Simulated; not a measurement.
The system is CoCl2O2.

```
Co Cl O
1.0
     3.58087   -3.92695    0.00000
     3.58087    3.92695    0.00000
    -0.42040    0.00000    3.45761
Co Cl O
1 2 2
Direct
  0.00000 0.00000 0.00000
  0.76552 0.76552 0.42794
  0.23448 0.23448 0.57206
  0.79184 0.20816 0.00000
  0.20816 0.79184 0.00000
```

The cell comes from a database or a generator and needn't be the stable form of this composition.

| Item | Value |
| --- | --- |
| Program | unnamed code |
| Task | relaxation of cell and atoms |
| Functional | LDA |
| Potentials or basis | built-in PAW |
| Cutoff | 420 eV (not typed: the program's choice for these potentials) |
| k mesh | 5 × 5 × 8 |
| Occupations | fermi-dirac, width 0.05 eV |
| Spin | collinear spin, ferromagnetic start |
| Starting moments | [2.0, 0.0, 0.0, 0.0, 0.0] μB |
| Hubbard terms | Co d U = 1 eV |

At the start: volume 19.45 Å³/atom.

Task: Where does the relaxation end?

Result: It ends after 20 steps and the volume is 12.59 Å³/atom (-35.3 %); space group C2/m (No. 12, to 0.05 Å); moment 1.41 μB per cell.

Step by step:
```tsv
step	energy change (eV)	largest force (eV/Å)	volume (Å³)
1	0.0000	1.3769	97.24
2	-0.2948	0.3660	85.12
3	-0.4107	0.8770	75.25
4	-0.4460	0.6580	73.67
5	-0.5193	0.1401	69.37
6	-0.5479	0.2411	66.08
7	-0.5695	0.2244	65.42
8	-0.5795	0.1673	64.77
9	-0.5932	0.1366	64.01
10	-0.6051	0.1518	63.18
11	-0.6081	0.0408	63.32
12	-0.6087	0.0155	63.34
13	-0.6084	0.0039	63.42
14	-0.5911	0.0050	63.42
15	-0.5940	0.0088	62.88
16	-0.5937	0.0029	62.95
17	-0.5920	0.0029	62.95
18	-0.5921	0.0000	62.93
19	-0.5920	0.0001	62.93
20	-0.5920	0.0001	62.93
```

Final structure:
```yaml
crystal:
  lattice:
    - [3.14282, -3.02265, 0.36865]
    - [3.14282, 3.02265, 0.36865]
    - [-0.01301, 0.00000, 3.31066]
  atoms:
    - { symbol: Co, position: [0.00000, 0.00000, 0.00000] }
    - { symbol: Cl, position: [0.75396, 0.75396, 0.55699] }
    - { symbol: Cl, position: [0.24604, 0.24604, 0.44301] }
    - { symbol: O, position: [0.72158, 0.27842, 0.00000] }
    - { symbol: O, position: [0.27842, 0.72158, 0.00000] }
```

Caveat: the magnetic or orbital state may not be the lowest; the volume moved by over 15 %; the plane-wave basis is chosen anew once the cell has moved, so the energies of steps on either side of that aren't comparable; the pressure holds a Pulay correction of +0.6 GPa for the finite cutoff; a cell with one magnetic atom can't hold antiferromagnetic order, which such compounds often take; the PAW data sets come from PBE, with cores solved anew for the run's functional, which leaves a small shift of forces and pressure.

Time and hardware: the LDA+U cell relaxation behind this (5 atoms in its input) needed 5 min of wall time on 2 threads of Arm Neoverse V2, with a peak memory of 0.7 GiB. Launch command: `dft run input.yaml --threads 2 --pin off --max-ram 5632MiB --backend cpu --events-out ev --progress --plain --runs-dir out`. The host was shared with other jobs. The program was a development build.
